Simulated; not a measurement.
Relaxation of a periodic cell of 17 atoms, Mg8CuO8 (host MgO, host structure Fm-3m, interstitial Cu), cell charge +1, to a largest force component of 0.03 eV/Å in at most 60 steps.

Method: DFT PBE, scalar-relativistic, plane waves, PAW. Settings: PAW set soft_1, cutoff 420 eV, k mesh 2x2x2, gaussian smearing 0.02 eV, no spin polarisation.

```xyz
17
Lattice="0.0000 4.1476 4.1476 4.1476 0.0000 4.1476 4.1476 4.1476 0.0000" Properties=species:S:1:pos:R:3:forces:R:3
Mg 0.000 0.000 0.000 -7.19 7.71 7.96
O 2.074 2.074 2.074 1.68 -1.56 -1.49
Mg 2.074 2.074 0.000 -0.45 0.40 -0.39
O 4.148 4.148 2.074 -0.02 0.04 -0.05
Mg 2.074 0.000 2.074 -0.47 -0.38 0.40
O 4.148 2.074 4.148 -0.01 -0.05 0.04
Mg 4.148 2.074 2.074 0.38 0.46 0.43
O 6.221 4.148 4.148 0.06 0.02 0.03
Mg 0.000 2.074 2.074 -6.56 -7.41 -7.18
O 2.074 4.148 4.148 1.93 1.67 1.75
Mg 2.074 4.148 2.074 5.97 5.33 -5.44
O 4.148 6.221 4.148 -2.41 -2.82 2.76
Mg 2.074 2.074 4.148 5.26 -4.94 4.84
O 4.148 4.148 6.221 -3.04 3.32 -3.40
Mg 4.148 4.148 4.148 0.39 -0.43 -0.45
O 6.221 6.221 6.221 0.05 -0.03 -0.02
Cu 5.091 7.285 3.106 4.43 -1.32 0.22
```

**Question.** Where does it end, and by what steps?

**Answer.** It converged. The force dipped under the threshold on the way, but the program's further checks kept it going. Limits of this set-up: coarse k mesh, charged cell in a uniform background, uncorrected. After 5 steps the energy has fallen by 5.892 eV; Mg1 moved furthest, 0.24 Å.

```json
{"step": "0", "energy less start (eV)": "0.0000", "largest force component (eV/Å)": "7.957", "accepted": "yes"}
{"step": "1", "energy less start (eV)": "-4.3050", "largest force component (eV/Å)": "3.687", "accepted": "yes"}
{"step": "2", "energy less start (eV)": "-5.6397", "largest force component (eV/Å)": "1.443", "accepted": "yes"}
{"step": "3", "energy less start (eV)": "-5.8774", "largest force component (eV/Å)": "0.284", "accepted": "yes"}
{"step": "4", "energy less start (eV)": "-5.8919", "largest force component (eV/Å)": "0.010", "accepted": "yes"}
{"step": "5", "energy less start (eV)": "-5.8919", "largest force component (eV/Å)": "0.010", "accepted": "yes"}
```

```xyz
17
Lattice="0.0000 4.1476 4.1476 4.1476 0.0000 4.1476 4.1476 4.1476 0.0000" Properties=species:S:1:pos:R:3
Mg -0.142 0.139 0.138
O 2.128 2.015 2.013
Mg 2.074 2.071 0.004
O 4.152 4.139 2.083
Mg 2.074 0.006 2.069
O 4.151 2.085 4.138
Mg 4.138 2.071 2.069
O 6.208 4.140 4.138
Mg -0.142 1.938 1.936
O 2.129 4.210 4.208
Mg 2.205 4.285 1.937
O 4.081 6.161 4.209
Mg 2.204 1.939 4.283
O 4.081 4.211 6.159
Mg 4.138 4.153 4.151
O 6.208 6.232 6.230
Cu 5.176 7.260 3.110
```

Run time: 43 s on 1 thread of Arm Neoverse V2, on a shared host, peak memory 0.44 GiB.
